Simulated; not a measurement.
# LaOs2 (P6_3/mmc): melt, quench and glass, part 4 of 4

What does a liquid and a glass of the formula of LaOs2 (P6_3/mmc) look like? Random packing, a short run at 2040 K, a quench and a relaxation.

DFT PBEsol, scalar-relativistic, plane waves, PAW. Earlier steps stand in the parts before.

### 15 The glass on a finer mesh

input.yaml

```yaml
crystal:
  lattice:
    - [7.8794704246, 0.0, 0.0]
    - [0.0, 7.8794704246, 0.0]
    - [0.0, 0.0, 7.8794704246]
  atoms:
    - { symbol: La, position: [0.2649755858, 0.158891312, 0.6776016542] }
    - { symbol: La, position: [0.4847084575, 0.5889340946, 0.5873575396] }
    - { symbol: La, position: [0.2267810108, 0.6403166506, 0.8468106824] }
    - { symbol: La, position: [0.8781487803, 0.9234850536, 0.781620213] }
    - { symbol: La, position: [0.4706531056, -0.0316614323, 0.4031076795] }
    - { symbol: La, position: [0.7355405019, 0.2589620051, 0.5248270898] }
    - { symbol: La, position: [0.2497438569, 0.1454602243, 0.0662437782] }
    - { symbol: La, position: [0.9881615658, 0.5045640618, 0.1566266061] }
    - { symbol: Os, position: [0.6506219011, 0.5996892376, 0.2739266407] }
    - { symbol: Os, position: [0.7008977237, 0.8615564134, 0.1190052952] }
    - { symbol: Os, position: [0.6213243364, 0.3101782643, 0.1373280266] }
    - { symbol: Os, position: [0.6568620826, 0.5822229993, 0.9306500375] }
    - { symbol: Os, position: [0.0323467258, 0.1132223175, 0.4101610357] }
    - { symbol: Os, position: [0.1387898111, 0.7143324644, 0.4772857607] }
    - { symbol: Os, position: [0.8710231387, 0.5620154875, 0.6816311234] }
    - { symbol: Os, position: [0.3650429627, 0.7239708202, 0.1759577926] }
    - { symbol: Os, position: [0.8631209932, 0.1184152544, 0.1406522906] }
    - { symbol: Os, position: [0.5438204025, 0.1888599334, 0.8610796788] }
    - { symbol: Os, position: [0.110195672, 0.4067113395, 0.4929073853] }
    - { symbol: Os, position: [0.3714519391, 0.4026141348, 0.3033841359] }
    - { symbol: Os, position: [0.8443833116, 0.802243005, 0.4351245981] }
    - { symbol: Os, position: [0.5093800468, 0.8694167499, 0.8616009955] }
    - { symbol: Os, position: [0.8794476772, 0.3148580679, 0.8839850923] }
    - { symbol: Os, position: [0.0746195375, 0.8588759422, 0.1930533526] }
basis:
  ecutwfc: 420
kpoints:
  mp_grid: { grid: [2, 2, 2] }
hamiltonian:
  xc: pbesol
scf:
  occupations: { method: gaussian, width: 0.05 }
  n_extra_bands: 168
output:
  forces: true
  stress: true
  eigenvalues: true
  populations: true
  dos: { projected: true, de: 0.05 }
  bader: true
  write_density: true
  write_potential: true
  elf: true
  volumetric_format: npy
```

The run is started by

```sh
$ dft run input.yaml --threads 8 --pin off --max-ram 14336MiB --backend cpu --events-out ev --progress --plain --runs-dir out
```

Log:

```text
Warning: RAYON_NUM_THREADS=8 ignored (pool sized by the plan → 8); use --threads N
La: projections on atomic orbitals take those of the free atom [Kr 4d10] 4f0 5s2 5p6 5d1 6s2, of charge +0.00 (hamiltonian.pseudopotentials.projection_atoms); the dataset's partial waves leave at most 1.9e-5 of an orbital's norm unspanned inside its sphere
scf.n_extra_bands = 168 over 172 filled bands (N_el = 344.0): the run solves 340 bands
Engine: dft, aarch64-unknown-linux-gnu
Pseudopotentials: kind: paw
Pseudopotential: La, paw, valence charge 11, recommended cutoff 420 eV (normal), La.paw
Pseudopotential: Os, paw, valence charge 16, recommended cutoff 420 eV (normal), Os.paw
Functional definition: PBEsol
  exchange = pbesol_x
  correlation = pbesol_c
Crystal: 24 atoms, lattice volume = 489.205 Å³
Basis set: ecut = 420 eV, 9627 PW (Γ), exchange–correlation on 108×108×108 points (8 copies of the dense FFT grid, shifted against one another)
Bands: 340, of which v1, the nominal top of the filled ones, is band 172 counted from 1 (171 counted from 0)
Symmetry: 1 space group operations
Space group: P1 (ITA 1), of the structure as read, at distance tolerance 7.9e-5 Å
k-points: 8
Non-local potential: La, projectors of the file, l = 0: 3, l = 1: 2, l = 2: 2, l = 3: 3
Non-local potential: Os, projectors of the file, l = 0: 3, l = 1: 2, l = 2: 2, l = 3: 1
PAW form: soft (Blöchl's): semilocal exchange-correlation on the pseudo side does not see the compensation charge
PAW frozen core: La, regenerated for the run's functional, and the local potential with it (the file was generated under x = pbe(κ = 0.804, μ = 0.2195149727645171), c = pbe(β = 0.06672455060314922))
PAW frozen core: Os, regenerated for the run's functional, and the local potential with it (the file was generated under x = pbe(κ = 0.804, μ = 0.2195149727645171), c = pbe(β = 0.06672455060314922))
PAW one-centre angular grid: La, 590 points (default); XC on 64 Gauss nodes
PAW one-centre angular grid: Os, 590 points (default); XC on 64 Gauss nodes
Initial density: superposition of atomic densities (neutral atoms: chi_scale 0, normalization atom), corrected by the library's trained network
Initial wavefunctions: pseudopotential atomic-orbital guess
Functional: x = pbesol(κ = 0.804, μ = 0.12345679012345678), c = pbesol(β = 0.046)
SCF iter   1: F=—  HF=-229296.444036 eV  |F-HF|=—  |Δ(HF+E_count)|=         —  Δρ=1.05e-2  dr2=8.74e-1  ethr=1.77e-3  ⟨swp⟩=5.0  Hψ=9440  notcnv=0  defer=490
preconditioner: auto → Kerker (q_TF=auto, 2.573 Å⁻¹)  [metal: Δε(μ)=0.014 eV  Ē_g=11.923 eV  σ=0.050 eV  W_gap=0.16  n_scr=146 (ndim 8)  ℏωp=23.7 eV  f_vac=0.000  D(μ)=21.70/eV (n_scr^D=178)]
SCF iter   2: F=—  HF=-229296.387623 eV  |F-HF|=—  |Δ(HF+E_count)|=   5.64e-2  Δρ=5.70e-3  dr2=2.95e-1  ethr=2.54e-4  ⟨swp⟩=1.0  Hψ=3128  notcnv=0  defer=1119
SCF iter   3: F=—  HF=-229296.360041 eV  |F-HF|=—  |Δ(HF+E_count)|=   2.76e-2  Δρ=6.78e-4  dr2=5.68e-3  ethr=8.57e-5  ⟨swp⟩=2.0  Hψ=2272  notcnv=0  defer=1119
SCF iter   4: F=—  HF=-229296.358867 eV  |F-HF|=—  |Δ(HF+E_count)|=   1.17e-3  Δρ=1.50e-4  dr2=2.20e-4  ethr=1.65e-6  ⟨swp⟩=2.0  Hψ=2676  notcnv=0  defer=1119
SCF iter   5: F=—  HF=-229296.358872 eV  |F-HF|=—  |Δ(HF+E_count)|=   5.56e-6  Δρ=4.33e-5  dr2=1.72e-5  ethr=6.41e-8  ⟨swp⟩=2.0  Hψ=2816  notcnv=0  defer=1119
SCF iter   6: F=—  HF=-229296.360032 eV  |F-HF|=—  |Δ(HF+E_count)|=   1.16e-3  Δρ=1.19e-5  dr2=1.78e-6  ethr=5.01e-9  ⟨swp⟩=1.4  Hψ=2727  notcnv=0  defer=1275
SCF iter   7: F=—  HF=-229296.360032 eV  |F-HF|=—  |Δ(HF+E_count)|=   2.27e-7  Δρ=3.72e-6  dr2=1.60e-7  ethr=5.18e-10  ⟨swp⟩=2.0  Hψ=2206  notcnv=0  defer=1275
SCF iter   8: F=-229296.360032 eV  HF=-229296.360032 eV  |F-HF|=1.05e-8  |Δ(HF+E_count)|=   2.41e-8  Δρ=1.10e-6  dr2=1.78e-8  ethr=2.91e-11  ⟨swp⟩=15.8  Hψ=21028  notcnv=0
SCF 1 converged in 8 iterations: F = -229296.360032 eV  dr2 = 1.78e-8
SCF converged after 8 iterations
Free energy (F): -229296.360032 eV
Harris-Foulkes:  -229296.360032 eV  (|F-HF|=1.05e-8)
Internal energy: -229296.331337 eV  (E = F + TS)
E sigma→0 (E₀):  -229296.345685 eV
Entropy (-TS):   -0.028695 eV (-1.196 meV/atom)
Fermi energy:    17.985870 eV
--- Per-component energies (eV) ---
  E_band       = -2621.181197
  E_kinetic    = 10576.710884
  E_local      = -27352.902893  (includes V_loc(G=0)·N_el)
  E_nonlocal   = 820.923213
  E_hartree    = 11488.985810
  E_xc         = -5351.227812
  E_vxc        = -5719.452233  (∫ρ·V_xc dr)
  E_paw        = -184719.779534  (= ΣΔE_a)
  E_vpaw       = -3924.438491  (= ΣTr[D̂ρ^β])
  E_aug_tail   = -0.001122  (compensation charges beyond the density's cutoff)
  E_ewald      = -34764.362888
  E_core_change = 5.323004  (= ΣΔE_core)
  E_smearing   = -0.028695  (= −TS)
  E_closure    = 0.000000  (closes the sum)
  Σ components = -229296.360032   (vs F -229296.360032, Δ=0.00e0)
--- Forces (eV/Å), atoms counted from 1 ---
  atom   1  La    -0.32424453    -0.38621418     0.14271738
  atom   2  La     0.71620861     0.02623723     0.22646008
  atom   3  La    -0.51775472    -0.17282846     0.52245500
  atom   4  La    -0.25791561     0.05255289     0.22385177
  atom   5  La     0.22286243    -0.08177307    -0.34564454
  atom   6  La    -0.12981871     0.16377446    -0.17975589
  atom   7  La     0.02390947     0.02608839     0.25816110
  atom   8  La    -0.10716571     0.43096426     0.44479634
  atom   9  Os     0.39110656    -0.46658306     0.20743132
  atom  10  Os    -0.15827455     0.30163783    -0.49081904
  atom  11  Os    -0.41329506    -0.28125852    -0.46732026
  atom  12  Os    -0.03748193    -0.01770807     0.22754490
  atom  13  Os     0.81166830    -0.75830545    -0.22358090
  atom  14  Os     0.08507208     0.40640674     0.08617190
  atom  15  Os     0.70691082     0.67348696    -0.44708644
  atom  16  Os     0.03075972    -0.03960682    -0.18047989
  atom  17  Os     0.18822053     0.04939728     0.52468291
  atom  18  Os     0.93553634    -0.30263452    -0.20994884
  atom  19  Os    -0.36456313     0.10415047     0.00051745
  atom  20  Os    -0.40089707     0.63284052     0.31598063
  atom  21  Os    -0.70572909    -0.14655165    -0.51034657
  atom  22  Os    -0.28617676     0.92313411     0.10557920
  atom  23  Os    -0.30414842    -0.68841442    -0.24655143
  atom  24  Os    -0.10471419    -0.44875669     0.01526116
  max |Σ_I F_I| component: 7.73e-5 eV/Å
--- Stress (GPa, compression-positive) ---
        1.645814      -0.105015       0.802715
       -0.105015       0.006317       1.873514
        0.802715       1.873514       3.084559
  P = ⅓ Tr σ = 1.5789 GPa (15.789 kbar)
--- Band table (eV; the first three rows and the last of 8) ---
  k-point 0: bands = ["-68.3219", "-68.1944", "-68.1471", "-68.0011", "-67.9905", "-67.9419", "-67.8870", "-67.8827", "-67.8516", "-67.8316", "-67.7630", "-67.7580", "-67.7363", "-67.7064", "-67.6275", "-67.5684", "-28.3564", "-28.2515", "-28.0836", "-28.0079", "-27.9027", "-27.8867", "-27.8198", "-27.7835", "-27.7666", "-27.6822", "-27.6662", "-27.6232", "-27.5459", "-27.5341", "-27.5044", "-27.4475", "-27.4384", "-27.4121", "-27.3897", "-27.3366", "-27.2757", "-27.2621", "-27.2288", "-27.2087", "-27.2027", "-27.1920", "-27.1875", "-27.1495", "-27.1305", "-27.1293", "-27.1008", "-27.0865", "-27.0782", "-27.0646", "-27.0503", "-27.0363", "-27.0228", "-27.0153", "-27.0078", "-26.9960", "-26.9764", "-26.9677", "-26.9488", "-26.9327", "-26.9292", "-26.8874", "-26.8749", "-26.7969", "-14.2500", "-14.0572", "-13.9066", "-13.7722", "-13.7030", "-13.6393", "-13.5213", "-13.4280", "0.7941", "0.8861", "1.2648", "1.4525", "1.6280", "1.7821", "1.9057", "1.9752", "2.0123", "2.1710", "2.2110", "2.2344", "2.2780", "2.3364", "2.3734", "2.4331", "2.4945", "2.5220", "2.6695", "2.7251", "2.7809", "2.9684", "3.1224", "3.4329", "9.9454", "11.6809", "11.7583", "11.9767", "11.9964", "12.2818", "12.4572", "12.7187", "12.8040", "12.8991", "13.0991", "13.1177", "13.2717", "13.3088", "13.4666", "13.5612", "13.5949", "13.6819", "13.7380", "13.8349", "13.9830", "14.1012", "14.1156", "14.1811", "14.3108", "14.3296", "14.3869", "14.5195", "14.5684", "14.6057", "14.6228", "14.7447", "14.7989", "14.8640", "14.9460", "15.0352", "15.0610", "15.1220", "15.1921", "15.2766", "15.4147", "15.4821", "15.5131", "15.6212", "15.6939", "15.7257", "15.8018", "15.8693", "15.9248", "16.0096", "16.0274", "16.1505", "16.2135", "16.2825", "16.3069", "16.3909", "16.4851", "16.5098", "16.6308", "16.6656", "16.6774", "16.7443", "16.8224", "16.8993", "16.9592", "17.0104", "17.0702", "17.2116", "17.2481", "17.2637", "17.3325", "17.4585", "17.5104", "17.5657", "17.7017", "17.8313", "18.0959", "18.3390", "18.4090", "18.4836", "18.5286", "18.6622", "18.6802", "18.8237", "18.8418", "18.9280", "18.9409", "19.1252", "19.2252", "19.2763", "19.3837", "19.4724", "19.5192", "19.5660", "19.6733", "19.7260", "19.7580", "19.7791", "19.8259", "19.9004", "20.0707", "20.0923", "20.1563", "20.2033", "20.2428", "20.3059", "20.3886", "20.4538", "20.4988", "20.5227", "20.5743", "20.6081", "20.6339", "20.6742", "20.6996", "20.7413", "20.7969", "20.8101", "20.8356", "20.8500", "20.8703", "20.9231", "20.9538", "20.9818", "21.0030", "21.0392", "21.0563", "21.0906", "21.1072", "21.1187", "21.1316", "21.1673", "21.1926", "21.2043", "21.2258", "21.2394", "21.2443", "21.2770", "21.2827", "21.3082", "21.3319", "21.3460", "21.3610", "21.3971", "21.4169", "21.4324", "21.4521", "21.4749", "21.5053", "21.5152", "21.5238", "21.5613", "21.5910", "21.5988", "21.6272", "21.6435", "21.6653", "21.6861", "21.7260", "21.7436", "21.7845", "21.7899", "21.8140", "21.9169", "21.9303", "22.0934", "22.1754", "22.2094", "22.3551", "22.4604", "22.4697", "22.5338", "22.6504", "22.7805", "22.9235", "22.9922", "23.1376", "23.2264", "23.3714", "23.4091", "23.5481", "23.6535", "23.8117", "23.9135", "24.2481", "24.3718", "24.4910", "24.5511", "24.7169", "24.8115", "25.0084", "25.1576", "25.3120", "25.6673", "25.9482", "25.9707", "26.0643", "26.4656", "26.5681", "27.0095", "27.3791", "27.4403", "27.6109", "27.9048", "27.9335", "28.1696", "28.4553", "28.5432", "28.7830", "28.9314", "29.0809", "29.1725", "29.3287", "29.5842", "29.6964", "29.8366", "29.9977", "30.0756", "30.2654", "30.4718", "30.6421", "30.7715", "30.9145", "31.1126", "31.1356", "31.2599", "31.3712", "31.4021", "31.5097", "31.6734", "31.7907", "31.8957", "31.9992", "32.0589", "32.1863", "32.3423", "32.5656", "32.7455", "32.8069", "32.9530", "33.0380", "33.1194", "33.2296", "33.3553"]
[... 3 lines left out ...]
--- Löwdin populations: 24 sites ---
  site symbol       q [e]
     0     La     11.4193
     1     La     11.4347
     2     La     11.2072
     3     La     11.2649
     4     La     11.2321
     5     La     11.3302
     6     La     11.3168
     7     La     11.4038
     8     Os     15.6909
     9     Os     15.6877
    10     Os     15.7149
    11     Os     15.7460
    12     Os     15.7312
    13     Os     15.6984
    14     Os     15.7330
    15     Os     15.6781
    16     Os     15.6987
    17     Os     15.7210
    18     Os     15.6800
    19     Os     15.7285
    20     Os     15.7326
    21     Os     15.7332
    22     Os     15.7717
    23     Os     15.7531
  spilling = 0.005500 (of n_electrons = 344.000000)
--- Bader charges: 24 sites ---
  site symbol  charge [e]  shift [e]
     0     La      0.8427     0.0001
     1     La      1.0372     0.0000
     2     La      1.0784     0.0000
     3     La      1.2535     0.0000
     4     La      1.0945     0.0000
     5     La      1.1626     0.0000
     6     La      1.1397     0.0000
     7     La      1.2532     0.0000
     8     Os     -0.4422     0.0000
     9     Os     -0.2308     0.0004
    10     Os     -0.3372     0.0002
    11     Os     -0.3109     0.0000
    12     Os     -0.6853     0.0003
    13     Os     -0.5869     0.0003
    14     Os     -0.6324     0.0000
    15     Os     -0.5034     0.0001
    16     Os     -0.3859     0.0001
    17     Os     -0.7612     0.0001
    18     Os     -0.6169     0.0003
    19     Os     -0.6788     0.0002
    20     Os     -0.4878     0.0001
    21     Os     -0.7954     0.0000
    22     Os     -0.7777     0.0000
    23     Os     -0.6288     0.0000
  estimated error of the sums over rays = 9.5e-4 e
```

Run time: 59 s. Hardware: 8 threads of Arm Neoverse V1, shared host; peak memory 4.9 GiB.

Read off: volume 20.384 Å³/atom, pressure 1.58 GPa, a metal on this mesh.

The density of states, summed over windows 1 eV wide (Fermi level at zero):

```tsv
from	to	total	Os 5d	La 4f	La 5d
-7	-6	4.89	2.18	0.01	0.31
-6	-5	13.49	9.32	0.06	1.11
-5	-4	22.71	17.73	0.14	2.01
-4	-3	26.88	20.88	0.24	2.83
-3	-2	27.62	20.15	0.39	4.02
-2	-1	27.79	19.46	0.65	4.57
-1	0	26.11	18.10	0.96	4.25
0	1	22.45	14.55	1.35	4.23
1	2	25.00	10.98	4.22	6.97
2	3	45.97	7.44	28.63	6.70
3	4	83.64	7.13	66.86	6.76
4	5	21.42	3.74	5.78	8.62
5	6	15.89	2.09	1.18	8.83
```

Density in a lattice plane of the grid's cell (edges 7.88 and 7.88 Å, at 0.863 of the third edge), which holds La and Os.

Ten even steps from '0' (0.08 e/Å³) to '9' (7.90 e/Å³):
```
000001356310000000000000
000001699720000000000010
100001599610000000001122
210000133200010000001111
110000000001355310001111
100000000002799620001111
000000000001699610000000
000000000000244200000000
000000000000000000011000
000000000000000001465200
000000000000000002899510
000000000000000002798410
000000000000000000233100
000000000000000000000000
001110000000000000000000
026751000000000000000000
159983000000000000000000
038972000000000000000000
012321000000000000000000
000000011000000000000000
```
Columns run along the first of these edges and rows up along the second, over one cell in 24 and 20 even steps from the bottom left corner. Atoms in the plane (fractional): La at (0.92, 0.78), Os at (0.56, 0.68), Os at (0.12, 0.14), Os at (0.80, 0.44), Os at (0.31, 0.88).

ELF in the same plane.

Ten even steps from '0' (0.06) to '9' (0.83):
```
113443677743322221000121
621324865842333331004899
972224777843433342059989
993244676533222232179502
993145432343687642169613
961012223445855853238999
410001111345866843323677
111113432233577534432211
332235663123222243334333
443236764112222334788633
443334542011222225856733
333322110001112225877733
333332100000012333676422
223333320000111233222222
123432331013432112233332
258874221136764101233333
376376222136774101333344
367775233124653001333344
336653443211221001233344
323344333332110111222223
```
Columns run along the first of these edges and rows up along the second, over one cell in 24 and 20 even steps from the bottom left corner. Atoms in the plane (fractional): La at (0.92, 0.78), Os at (0.56, 0.68), Os at (0.12, 0.14), Os at (0.80, 0.44), Os at (0.31, 0.88).

Both are smooth fields of the valence electrons: close to the nuclei they are not physical.

The highest ELF values outside the cores: 0.54 between the atoms, 1.8 Å from Os; 0.52 beside Os, off the lines to its neighbours, 1.5 Å from Os; 0.46 on the Os–Os line, 1.3 Å from Os.

### 16 Results

What follows sums up all 4 parts.

| quantity | value |
| --- | --- |
| liquid: length | 240 steps of 3 fs |
| liquid: temperature, first and last step | 1955 and 1375 K |
| liquid: temperature, second half | mean 2245 K, from 1375 to 3287 K |
| liquid: potential energy, second half | +207 meV/atom from this run's first step |
| quench: length | 240 steps of 3 fs |
| quench: temperature, first and last step | 1955 and 425 K |
| quench: temperature, second half | mean 811 K, from 342 to 1478 K |
| quench: potential energy, second half | -142 meV/atom from this run's first step |
| glass over crystal | +463 meV/atom |
| volume of glass over crystal | 1.091 |
| gap on the mesh, glass and crystal | none (metal), none (metal) |

Liquid: Against a set 2040 K the second half averages 2245 K with a spread of 396 K (in equilibrium 24 atoms would scatter by about 340 K, over a far longer run). Over the second half La atoms stand 0.5 Å (root mean square) from where they began, and the farthest move is 1.5 Å. No element travels much more than 1 Å, so the liquid hasn't yet diffused. Quench: Under a schedule from 2040 to 300 K over 720 fs, the atoms average 456 K over the last tenth of the run. Such a rate, of order 10^15 K/s, is far beyond any furnace or quench, and the atoms lag the set-point. Over the second half La atoms stand 0.5 Å (root mean square) from where they began, and the farthest move is 1.1 Å. The glass lies 463 meV/atom above the crystal at +9.1 % in volume. It was relaxed at the zone centre and read on a 2×2×2 mesh, where it is no exact minimum (largest force component 0.94 eV/Å), and it is one small sample. The runs last under a picosecond at the zone centre alone, so the structures keep a memory of the random packing. Spin–orbit coupling is left out.
